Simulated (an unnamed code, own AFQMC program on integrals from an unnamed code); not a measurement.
# ZrHICl2O (singlet): quantum Monte Carlo beside coupled cluster, def2-TZVP

Aim: compute ZrHICl2O (singlet) with auxiliary-field quantum Monte Carlo on the same integrals as coupled cluster, and set the energies side by side.

Computed with the unnamed code, Gaussian basis, and an in-house AFQMC program on its integrals; all values are calculated. Level: def2-TZVP, frozen cores.

To be run: PBE (unrestricted); CCSD(T) on RHF; CCSD(T) on RHF; r2SCAN (unrestricted); CCSD(T) on RHF; PBE0 (unrestricted); B3LYP (unrestricted); wB97M-V (unrestricted); B2PLYP (unrestricted); Phaseless AFQMC, CISD trial on RHF; UHF.

10 further runs of the same task are left out: 1 that didn't finish, 9 set aside as unsound or not needed.

## Step 1: The system

The geometry is a PBE0/def2-SVP stationary point (not a proven minimum). No spin-orbit coupling is included. Elements past krypton take def2 core potentials.

6 atoms, charge 0, spin multiplicity 1.

Atoms are counted from 1 here; the program's logs count them from 0.

Bond lengths: O1–Zr2 1.876 Å, O1–H6 0.959 Å, Zr2–Cl3 2.340 Å, Zr2–Cl4 2.340 Å, Zr2–I5 2.714 Å. Angles: Zr2–O1–H6 179.6°, O1–Zr2–Cl3 109.1°, O1–Zr2–Cl4 109.1°, O1–Zr2–I5 108.5°, Cl3–Zr2–Cl4 110.1°, Cl3–Zr2–I5 110.0°, Cl4–Zr2–I5 110.0°.

## Step 2: PBE (unrestricted)

Contents of in.yaml:

```yaml
crystal:
  periodic: [false, false, false]
  atoms:
    - {symbol: O, position_ang: [-0.290543, 0.188864, 1.439519]}
    - {symbol: Zr, position_ang: [0.083551, -0.138306, -0.369812]}
    - {symbol: Cl, position_ang: [2.116296, -1.285897, -0.534649]}
    - {symbol: Cl, position_ang: [-1.643833, -1.422224, -1.288589]}
    - {symbol: I, position_ang: [0.256069, 2.244362, -1.658421]}
    - {symbol: H, position_ang: [-0.479441, 0.349201, 2.365752]}
basis:
  gaussian: {orbitals: def2-TZVP}
magnetization: {spin_polarized: true, initial_magnetization: 0}
hamiltonian: {xc: {name: PBE}}
output: {orbitals: {seedname: orbitals}}
```

The run is started by

```sh
$ dft run in.yaml --threads 2 --pin off --events-out ev --progress --plain --max-ram 16640MiB --backend cpu
```

Output:

```text
Functional definition: PBE
  name "PBE"
  cite "Perdew, Burke & Ernzerhof, Phys. Rev. Lett. 77, 3865 (1996) doi:10.1103/PhysRevLett.77.3865"
  parent pbe
  parameter kappa = 0.804
  parameter beta = 0.06672455060314922
  exchange = pbe_x(kappa = kappa, mu = beta*pi^2/3)
  correlation = pbe_c(beta = beta)
1395 factors; their error is unknown
mean field evaluation 1: about -36479.4194 eV, gradient 5.0e1 eV
mean field evaluation 2: about -36378.0494 eV, gradient 1.4e2 eV
mean field evaluation 4: about -36483.2188 eV, gradient 3.0e1 eV
mean field evaluation 8: about -36487.9749 eV, gradient 4.3e-1 eV
mean field evaluation 16: about -36487.9641 eV, gradient 1.7e-3 eV
mean field -36487.96409667 eV, -1340.9079481223 hartree, gradient 6.5e-5 eV, S^2 0.000000; 0 other end points of the search recorded, 0 dependent functions left out
reference -36487.96415750 eV, -1340.9079503576 hartree; 40, 40 occupied and 161, 161 virtual orbitals, 1395 factors
Total energy: -36487.96415750 eV, -1340.9079503576 hartree
```

It took 4.6 s on 2 threads of AMD EPYC 7R13 (Zen 3), shared host; peak memory 0.73 GiB.

From the report: ⟨S²⟩ of the determinant 0.000 (pure singlet: 0.00).

## Step 3: CCSD(T) on RHF

in.yaml, as its differences from that of step 2:

```diff
@@ -11,4 +11,3 @@
   gaussian: {orbitals: def2-TZVP}
-magnetization: {spin_polarized: true, initial_magnetization: 0}
-hamiltonian: {xc: {name: PBE}}
-output: {orbitals: {seedname: orbitals}}
+magnetization: {spin_polarized: false}
+correlation: {method: ccsd_t, electrons: outside_noble_gas, hamiltonian_folder: ham}
```

The run is started by

```sh
$ dft run in.yaml --threads 2 --pin off --events-out ev --progress --plain --max-ram 49920MiB --backend cuda --devices 0, --max-vram 37GiB
```

Output, cut to the lines that bear on the results:

```text
Functional definition: HF
  name "HF"
  cite "Fock, Z. Phys. 61, 126 (1930) doi:10.1007/BF01340294"
  parent pbe
[...]
1524 factors; integrals over basis functions are off by at most 1.1e-3 eV
[...]
mean field -36409.23006552 eV, -1338.0145258455 hartree, gradient 6.9e-6 eV, S^2 0.000000; 0 other end points of the search recorded, 0 dependent functions left out
24 core orbitals not correlated: weight in the atoms' cores, before any rotation towards them, 0.943 or more for the frozen orbitals, at most 0.048 for the correlated occupied ones
reference -36409.23006552 eV, -1338.0145258455 hartree; 16, 16 occupied and 161, 161 virtual orbitals, 1524 factors
second order -23.28595836 eV of doubles, -0.00000000 eV of singles
cycle   1  -23.57201722 eV  change   -2.9e-1 eV  update   1.5e-1
[...]
cycle  10  -24.28294912 eV  change    8.1e-6 eV  update   1.5e-5
perturbative correction -1.13854792 eV, -0.0418408642 hartree
Total energy: -36434.65156256 eV, -1338.9487486302 hartree
```

Run time: 10 s. Hardware: 1 × NVIDIA H100 80GB HBM3 with 2 threads of AMD EPYC 7R13 (Zen 3), shared host; peak host memory 0.79 GiB.

From the report: correlation -25.4215 eV; T1 0.016; largest double amplitude 0.03.

This run also writes the integrals to the folder ham.

## Step 4: CCSD(T) on RHF

in.yaml, as its differences from that of step 3:

```diff
@@ -10,4 +10,4 @@
 basis:
-  gaussian: {orbitals: def2-TZVP}
+  gaussian: {orbitals: def2-TZVPP}
 magnetization: {spin_polarized: false}
-correlation: {method: ccsd_t, electrons: outside_noble_gas, hamiltonian_folder: ham}
+correlation: {method: ccsd_t, electrons: outside_noble_gas}
```

Same command.

Output, cut to the lines that bear on the results:

```text
Functional definition: HF
  name "HF"
  cite "Fock, Z. Phys. 61, 126 (1930) doi:10.1007/BF01340294"
  parent pbe
[...]
1644 factors; integrals over basis functions are off by at most 1.1e-3 eV
[...]
mean field -36409.42332019 eV, -1338.0216278236 hartree, gradient 1.6e-6 eV, S^2 0.000000; 0 other end points of the search recorded, 0 dependent functions left out
24 core orbitals not correlated: weight in the atoms' cores, before any rotation towards them, 0.943 or more for the frozen orbitals, at most 0.049 for the correlated occupied ones
reference -36409.42332019 eV, -1338.0216278236 hartree; 16, 16 occupied and 195, 195 virtual orbitals, 1644 factors
second order -23.78379881 eV of doubles, -0.00000000 eV of singles
cycle   1  -23.99884432 eV  change   -2.2e-1 eV  update   1.5e-1
[...]
cycle  10  -24.73073337 eV  change    2.6e-6 eV  update   1.7e-5
perturbative correction -1.18984687 eV, -0.0437260658 hartree
Total energy: -36435.34390043 eV, -1338.9741915777 hartree
```

Wall time 4.8 s (1 × NVIDIA H100 80GB HBM3 with 2 threads of AMD EPYC 7R13 (Zen 3), shared host); peak host memory 0.8 GiB.

From the report: correlation -25.9206 eV; T1 0.016; largest double amplitude 0.03.

## Step 5: r2SCAN (unrestricted)

in.yaml, as its differences from that of step 4:

```diff
@@ -10,4 +10,4 @@
 basis:
-  gaussian: {orbitals: def2-TZVPP}
-magnetization: {spin_polarized: false}
-correlation: {method: ccsd_t, electrons: outside_noble_gas}
+  gaussian: {orbitals: def2-TZVP}
+magnetization: {spin_polarized: true, initial_magnetization: 0}
+hamiltonian: {xc: {name: r2SCAN}}
```

The run is started by

```sh
$ dft run in.yaml --threads 2 --pin off --events-out ev --progress --plain --max-ram 16640MiB --backend cpu
```

Output:

```text
Functional definition: r2SCAN
  name "r2SCAN"
  cite "Furness, Kaplan, Ning, Perdew & Sun, J. Phys. Chem. Lett. 11, 8208 (2020) doi:10.1021/acs.jpclett.0c02405"
  cite "Furness, Kaplan, Ning, Perdew & Sun, J. Phys. Chem. Lett. 11, 9248 (2020) doi:10.1021/acs.jpclett.0c03077"
  parent r2scan
  parameter k0 = 0.174
  parameter k1 = 0.065
  parameter a1 = 4.9479
  exchange = r2scan_x(k0 = k0, k1 = k1, a1 = a1)
  correlation = r2scan_c
1395 factors; their error is unknown
mean field evaluation 1: about -36494.4336 eV, gradient 4.6e1 eV
mean field evaluation 2: about -36409.8360 eV, gradient 1.4e2 eV
mean field evaluation 4: about -36499.1270 eV, gradient 2.2e1 eV
mean field evaluation 8: about -36501.6362 eV, gradient 1.8e-1 eV
mean field evaluation 16: about -36501.6247 eV, gradient 1.5e-3 eV
mean field -36501.62470909 eV, -1341.4099663694 hartree, gradient 5.0e-5 eV, S^2 0.000000; 0 other end points of the search recorded, 0 dependent functions left out
reference -36501.62473151 eV, -1341.4099671930 hartree; 40, 40 occupied and 161, 161 virtual orbitals, 1395 factors
Total energy: -36501.62473151 eV, -1341.4099671930 hartree
```

Wall time 12 s (2 threads of AMD EPYC 7R13 (Zen 3), shared host); peak memory 0.73 GiB.

From the report: ⟨S²⟩ of the determinant 0.000 (pure singlet: 0.00).

## Step 6: CCSD(T) on RHF

in.yaml, as its differences from that of step 5:

```diff
@@ -10,4 +10,4 @@
 basis:
-  gaussian: {orbitals: def2-TZVP}
-magnetization: {spin_polarized: true, initial_magnetization: 0}
-hamiltonian: {xc: {name: r2SCAN}}
+  gaussian: {orbitals: "def2-QZVPP.json"}
+magnetization: {spin_polarized: false}
+correlation: {method: ccsd_t, electrons: outside_noble_gas}
```

The run is started by

```sh
$ dft run in.yaml --threads 2 --pin off --events-out ev --progress --plain --max-ram 49920MiB --backend cuda --devices 0, --max-vram 37GiB
```

Output, cut to the lines that bear on the results:

```text
Functional definition: HF
  name "HF"
  cite "Fock, Z. Phys. 61, 126 (1930) doi:10.1007/BF01340294"
  parent pbe
[...]
2376 factors; integrals over basis functions are off by at most 9.0e-4 eV
[...]
mean field -36410.36184349 eV, -1338.0561179185 hartree, gradient 1.6e-6 eV, S^2 0.000000; 0 other end points of the search recorded, 0 dependent functions left out
24 core orbitals not correlated: weight in the atoms' cores, before any rotation towards them, 0.941 or more for the frozen orbitals, at most 0.050 for the correlated occupied ones
reference -36410.36184349 eV, -1338.0561179185 hartree; 16, 16 occupied and 350, 350 virtual orbitals, 2376 factors
second order -26.05459136 eV of doubles, -0.00000000 eV of singles
cycle   1  -26.09390989 eV  change   -3.9e-2 eV  update   1.5e-1
[...]
cycle  10  -26.84264082 eV  change   -2.9e-6 eV  update   1.6e-5
perturbative correction -1.37812481 eV, -0.0506451525 hartree
Total energy: -36438.58260912 eV, -1339.0932119266 hartree
```

It took 11 s on 1 × NVIDIA H100 80GB HBM3 with 2 threads of AMD EPYC 7R13 (Zen 3), shared host; peak host memory 0.91 GiB.

From the report: correlation -28.2208 eV; T1 0.015; largest double amplitude 0.03.

## Step 7: PBE0 (unrestricted)

in.yaml, as its differences from that of step 6:

```diff
@@ -10,4 +10,5 @@
 basis:
-  gaussian: {orbitals: "def2-QZVPP.json"}
-magnetization: {spin_polarized: false}
-correlation: {method: ccsd_t, electrons: outside_noble_gas}
+  gaussian: {orbitals: def2-TZVP}
+magnetization: {spin_polarized: true, initial_magnetization: 0}
+hamiltonian: {xc: {name: PBE0}}
+output: {orbitals: {seedname: orbitals}}
```

The run is started by

```sh
$ dft run in.yaml --threads 2 --pin off --events-out ev --progress --plain --max-ram 16640MiB --backend cpu
```

Output:

```text
Functional definition: PBE0
  name "PBE0"
  cite "Adamo & Barone, J. Chem. Phys. 110, 6158 (1999) doi:10.1063/1.478522"
  cite "Perdew, Burke & Ernzerhof, Phys. Rev. Lett. 77, 3865 (1996) doi:10.1103/PhysRevLett.77.3865"
  parent pbe
  parameter a = 0.25
  parameter kappa = 0.804
  parameter beta = 0.06672455060314922
  exchange = (1 - a)*pbe_x(kappa = kappa, mu = beta*pi^2/3) + a*exact_x
  correlation = pbe_c(beta = beta)
1548 factors; their error is unknown
mean field evaluation 1: about -36483.3263 eV, gradient 4.3e1 eV
mean field evaluation 2: about -36439.0899 eV, gradient 1.1e2 eV
mean field evaluation 4: about -36489.1051 eV, gradient 8.7e0 eV
mean field evaluation 8: about -36489.4732 eV, gradient 2.3e-1 eV
mean field evaluation 16: about -36489.8462 eV, gradient 3.2e-4 eV
mean field -36489.84616579 eV, -1340.9771128868 hartree, gradient 2.8e-5 eV, S^2 0.000000; 0 other end points of the search recorded, 0 dependent functions left out
reference -36489.84620917 eV, -1340.9771144808 hartree; 40, 40 occupied and 161, 161 virtual orbitals, 1548 factors
Total energy: -36489.84620917 eV, -1340.9771144808 hartree
```

Run time: 10 s. Hardware: 2 threads of AMD EPYC 7R13 (Zen 3), shared host; peak memory 0.94 GiB.

From the report: ⟨S²⟩ of the determinant 0.000 (pure singlet: 0.00).

## Step 8: B3LYP (unrestricted)

in.yaml, as its differences from that of step 7:

```diff
@@ -12,3 +12,2 @@
 magnetization: {spin_polarized: true, initial_magnetization: 0}
-hamiltonian: {xc: {name: PBE0}}
-output: {orbitals: {seedname: orbitals}}
+hamiltonian: {xc: {name: B3LYP}}
```

The command is unchanged.

Output, cut to the lines that bear on the results:

```text
Functional definition: B3LYP
  name "B3LYP"
  cite "Stephens, Devlin, Chabalowski & Frisch, J. Phys. Chem. 98, 11623 (1994) doi:10.1021/j100096a001"
  cite "Becke, Phys. Rev. A 38, 3098 (1988) doi:10.1103/PhysRevA.38.3098"
  cite "Lee, Yang & Parr, Phys. Rev. B 37, 785 (1988) doi:10.1103/PhysRevB.37.785"
  cite "Vosko, Wilk & Nusair, Can. J. Phys. 58, 1200 (1980) doi:10.1139/p80-159"
[...]
1487 factors; their error is unknown
[...]
mean field -36504.06281168 eV, -1341.4995649868 hartree, gradient 2.9e-5 eV, S^2 0.000000; 0 other end points of the search recorded, 0 dependent functions left out
reference -36504.06310921 eV, -1341.4995759208 hartree; 40, 40 occupied and 161, 161 virtual orbitals, 1487 factors
Total energy: -36504.06310921 eV, -1341.4995759208 hartree
```

It took 8.6 s on 2 threads of AMD EPYC 7R13 (Zen 3), shared host; peak memory 1.5 GiB.

From the report: ⟨S²⟩ of the determinant 0.000 (pure singlet: 0.00).

## Step 9: wB97M-V (unrestricted)

in.yaml, as its differences from that of step 8:

```diff
@@ -12,2 +12,3 @@
 magnetization: {spin_polarized: true, initial_magnetization: 0}
-hamiltonian: {xc: {name: B3LYP}}
+hamiltonian: {xc: {name: wB97M-V}}
+output: {orbitals: {seedname: orbitals}}
```

Same command.

Output, cut to the lines that bear on the results:

```text
Functional definition: wB97M-V
  name "wB97M-V"
  cite "Mardirossian & Head-Gordon, J. Chem. Phys. 144, 214110 (2016) doi:10.1063/1.4952647"
  cite "Becke, J. Chem. Phys. 107, 8554 (1997) doi:10.1063/1.475007"
  cite "Vydrov & Van Voorhis, J. Chem. Phys. 133, 244103 (2010) doi:10.1063/1.3521275"
  # Of w^i u^j: cxij and so on, Table III.
[...]
  gx(w, u) = 1 - cx + cx01*u + cx10*w
  gss(w, u) = css00 + css04*u^4 + css10*w + css20*w^2 + css43*w^4*u^3
  gos(w, u) = cos00 + cos10*w + (cos20 + cos21*u)*w^2 + (cos60 + cos61*u)*w^6
[...]
      + integral(e_c_pw_mod_opposite_spin*gos(b97_w_opposite, b97_u_opposite)) + vv10(b, c)
1462 factors; their error is unknown
292 factors; integrals over basis functions are off by at most 2.0e-5 eV
[...]
mean field -36495.69741976 eV, -1341.1921425040 hartree, gradient 6.9e-5 eV, S^2 0.000000; 0 other end points of the search recorded, 0 dependent functions left out
reference -36495.69748991 eV, -1341.1921450820 hartree; 40, 40 occupied and 161, 161 virtual orbitals, 1462 factors
Total energy: -36495.69748991 eV, -1341.1921450820 hartree
```

Wall time 25 s (2 threads of AMD EPYC 7R13 (Zen 3), shared host); peak memory 4 GiB.

From the report: ⟨S²⟩ of the determinant 0.000 (pure singlet: 0.00).

## Step 10: B2PLYP (unrestricted)

in.yaml, as its differences from that of step 9:

```diff
@@ -12,3 +12,3 @@
 magnetization: {spin_polarized: true, initial_magnetization: 0}
-hamiltonian: {xc: {name: wB97M-V}}
-output: {orbitals: {seedname: orbitals}}
+hamiltonian: {xc: {name: B2PLYP}}
+correlation: {electrons: outside_noble_gas}
```

The command is unchanged.

Output, cut to the lines that bear on the results:

```text
Functional definition: B2PLYP
  name "B2PLYP"
  cite "Grimme, J. Chem. Phys. 124, 034108 (2006) doi:10.1063/1.2148954"
  cite "Becke, Phys. Rev. A 38, 3098 (1988) doi:10.1103/PhysRevA.38.3098"
  cite "Lee, Yang & Parr, Phys. Rev. B 37, 785 (1988) doi:10.1103/PhysRevB.37.785"
[...]
1524 factors; integrals over basis functions are off by at most 1.1e-3 eV
[...]
mean field -36472.31108724 eV, -1340.3327106357 hartree, gradient 2.4e-6 eV, S^2 0.000000; 0 other end points of the search recorded, 0 dependent functions left out
24 core orbitals not correlated: weight in the atoms' cores, before any rotation towards them, 0.962 or more for the frozen orbitals, at most 0.031 for the correlated occupied ones
reference -36472.31127251 eV, -1340.3327174441 hartree; 16, 16 occupied and 161, 161 virtual orbitals, 1524 factors
second order -28.93907084 eV of doubles, -0.00000000 eV of singles
Total energy: -36480.12482163 eV, -1340.6198600783 hartree
```

Run time: 12 s. Hardware: 2 threads of AMD EPYC 7R13 (Zen 3), shared host; peak memory 6.7 GiB.

From the report: ⟨S²⟩ of the determinant 0.000 (pure singlet: 0.00).

## Step 11: Phaseless AFQMC, CISD trial on RHF

It reads the integrals that the CCSD(T) run on this determinant wrote.

The run is started by

```sh
$ afqmc ham --method phaseless --trial cisd --walkers 400 --populations 10 --least-time 60 --time-step 0.005 --steps-per-block 50 --equilibration-blocks 40 --max-blocks 4000 --target-error 0.00034 --factor-cut 1e-05 --seed 7592 --release-times 0.24,0.48,0.8,1.2 --release-step 0.04 --release-every 5 --taylor-order 6
```

Output:

```text
orbitals 177  electrons 16 16  factors 1396 of 1524
reference energy -1338.01452585 Eh
CCSD correlation -0.89238191 Eh in 13 cycles, weight of the determinant in the CISD state 0.7285
energy of the start -1338.906900 Eh
 block  time / (1/Eh)  mean weight  energy / Eh
     1     0.250  0.9983  -1338.864314
     2     0.500  0.9993  -1338.881237
     3     0.750  0.9998  -1338.900410
     4     1.000  0.9993  -1338.913987
     5     1.250  0.9997  -1338.920882
     6     1.500  0.9981  -1338.925192
     7     1.750  1.0000  -1338.935537
     8     2.000  1.0000  -1338.939854
     9     2.250  0.9984  -1338.952225
    10     2.500  1.0002  -1338.942405
    11     2.750  1.0009  -1338.946752
    21     5.250  1.0018  -1338.952447
    31     7.750  1.0003  -1338.957172
    41    10.250  1.0004  -1338.944203
    51    12.750  1.0012  -1338.958096
    61    15.250  1.0000  -1338.945839
    71    17.750  1.0001  -1338.945086
    81    20.250  0.9996  -1338.940993
    91    22.750  1.0024  -1338.948894
   101    25.250  1.0018  -1338.946800
   111    27.750  0.9984  -1338.953302
   121    30.250  0.9981  -1338.963597
   131    32.750  1.0005  -1338.959234
   141    35.250  1.0003  -1338.963692
   151    37.750  1.0019  -1338.959726
   161    40.250  1.0003  -1338.951433
   171    42.750  0.9994  -1338.951653
   181    45.250  1.0000  -1338.962283
   191    47.750  0.9994  -1338.954836
   201    50.250  1.0004  -1338.951347
   211    52.750  1.0007  -1338.960151
   221    55.250  1.0003  -1338.954198
   231    57.750  0.9997  -1338.946684
   241    60.250  0.9994  -1338.942082
   251    62.750  0.9976  -1338.959753
   261    65.250  0.9992  -1338.959161
   271    67.750  1.0002  -1338.962572
   281    70.250  0.9991  -1338.946515
   291    72.750  1.0010  -1338.940000
   301    75.250  1.0000  -1338.945951
   311    77.750  1.0000  -1338.960250
   321    80.250  1.0002  -1338.949164
   331    82.750  0.9987  -1338.950291
   341    85.250  1.0009  -1338.958177
   351    87.750  1.0017  -1338.949595
   361    90.250  1.0001  -1338.945504
   371    92.750  0.9998  -1338.955283
   381    95.250  0.9996  -1338.937106
   391    97.750  0.9998  -1338.946487
   401   100.250  1.0005  -1338.951385
   411   102.750  0.9974  -1338.953250
   421   105.250  0.9987  -1338.950485
   431   107.750  0.9975  -1338.958448
error from the spread of 10 populations
released: time / (1/Eh)  energy / Eh  error  mean overlap
  0.24  -1338.951786  0.000985  0.9909
  0.48  -1338.951010  0.000668  0.9963
  0.80  -1338.953790  0.001087  0.9716
  1.20  -1338.953757  0.001889  0.9645
energy -1338.952081 +/- 0.000920 Eh
```

Energy -36434.7422 ± 0.0250 eV. Caveats: constraint bias not in the error; error above the target.

## Step 12: UHF

in.yaml, as its differences from that of step 10:

```diff
@@ -12,3 +12,3 @@
 magnetization: {spin_polarized: true, initial_magnetization: 0}
-hamiltonian: {xc: {name: B2PLYP}}
-correlation: {electrons: outside_noble_gas}
+hamiltonian: {xc: hf}
+output: {orbitals: {seedname: orbitals}}
```

The run is started by

```sh
$ dft run in.yaml --threads 2 --pin off --events-out ev --progress --plain --max-ram 49920MiB --backend cuda --devices 0, --max-vram 37GiB
```

Output:

```text
Functional definition: HF
  name "HF"
  cite "Fock, Z. Phys. 61, 126 (1930) doi:10.1007/BF01340294"
  parent pbe
  exchange = exact_x
  correlation = 0
1805 factors; their error is unknown
mean field evaluation 1: about -36403.2662 eV, gradient 3.3e1 eV
mean field evaluation 2: about -36404.4601 eV, gradient 3.0e1 eV
mean field evaluation 4: about -36407.7276 eV, gradient 9.3e-1 eV
mean field evaluation 8: about -36409.2248 eV, gradient 2.0e0 eV
mean field evaluation 16: about -36409.2296 eV, gradient 2.4e-5 eV
mean field -36409.22961387 eV, -1338.0145092475 hartree, gradient 2.4e-5 eV, S^2 0.000000; 0 other end points of the search recorded, 0 dependent functions left out
reference -36409.22961387 eV, -1338.0145092475 hartree; 40, 40 occupied and 161, 161 virtual orbitals, 1805 factors
Total energy: -36409.22961387 eV, -1338.0145092475 hartree
```

Wall time 2 s (1 × NVIDIA H100 80GB HBM3 with 2 threads of AMD EPYC 7R13 (Zen 3), shared host); peak host memory 6.7 GiB.

From the report: ⟨S²⟩ of the determinant 0.000 (pure singlet: 0.00).

## Step 13: AFQMC on the ladder

On the RHF determinant, counted from CCSD(T) (a yardstick, not exact):

| level | energy (eV) | from CCSD(T) (kJ/mol) | statistical error (kJ/mol) |
| --- | --- | --- | --- |
| HF | -36409.2301 | +2452.8 |  |
| MP2 | -36432.5160 | +206.0 |  |
| CCSD | -36433.5130 | +109.9 |  |
| CCSD(T) | -36434.6516 | 0.0 |  |
| Phaseless AFQMC, CISD trial, step 0.005, 400 walkers | -36434.7422 | -8.7 | 2.4 |

The functionals' totals stand on their own zeros and serve differences with other points: PBE -36487.964 eV; r2SCAN -36501.625 eV; PBE0 -36489.846 eV; B3LYP -36504.063 eV; wB97M-V -36495.697 eV; B2PLYP -36480.125 eV.

## Step 14: What came out

```
                                       quantity              value
Phaseless AFQMC, CISD trial on RHF from CCSD(T)  -8.7 ± 2.4 kJ/mol
```

On RHF the phaseless walk with the CISD trial lies -8.7 kJ/mol from CCSD(T), 4 times its error bar. Error bars are statistical and leave out the constraint, the time step and what remains of the start. I, Zr carry a core potential, and spin-orbit coupling is left out.
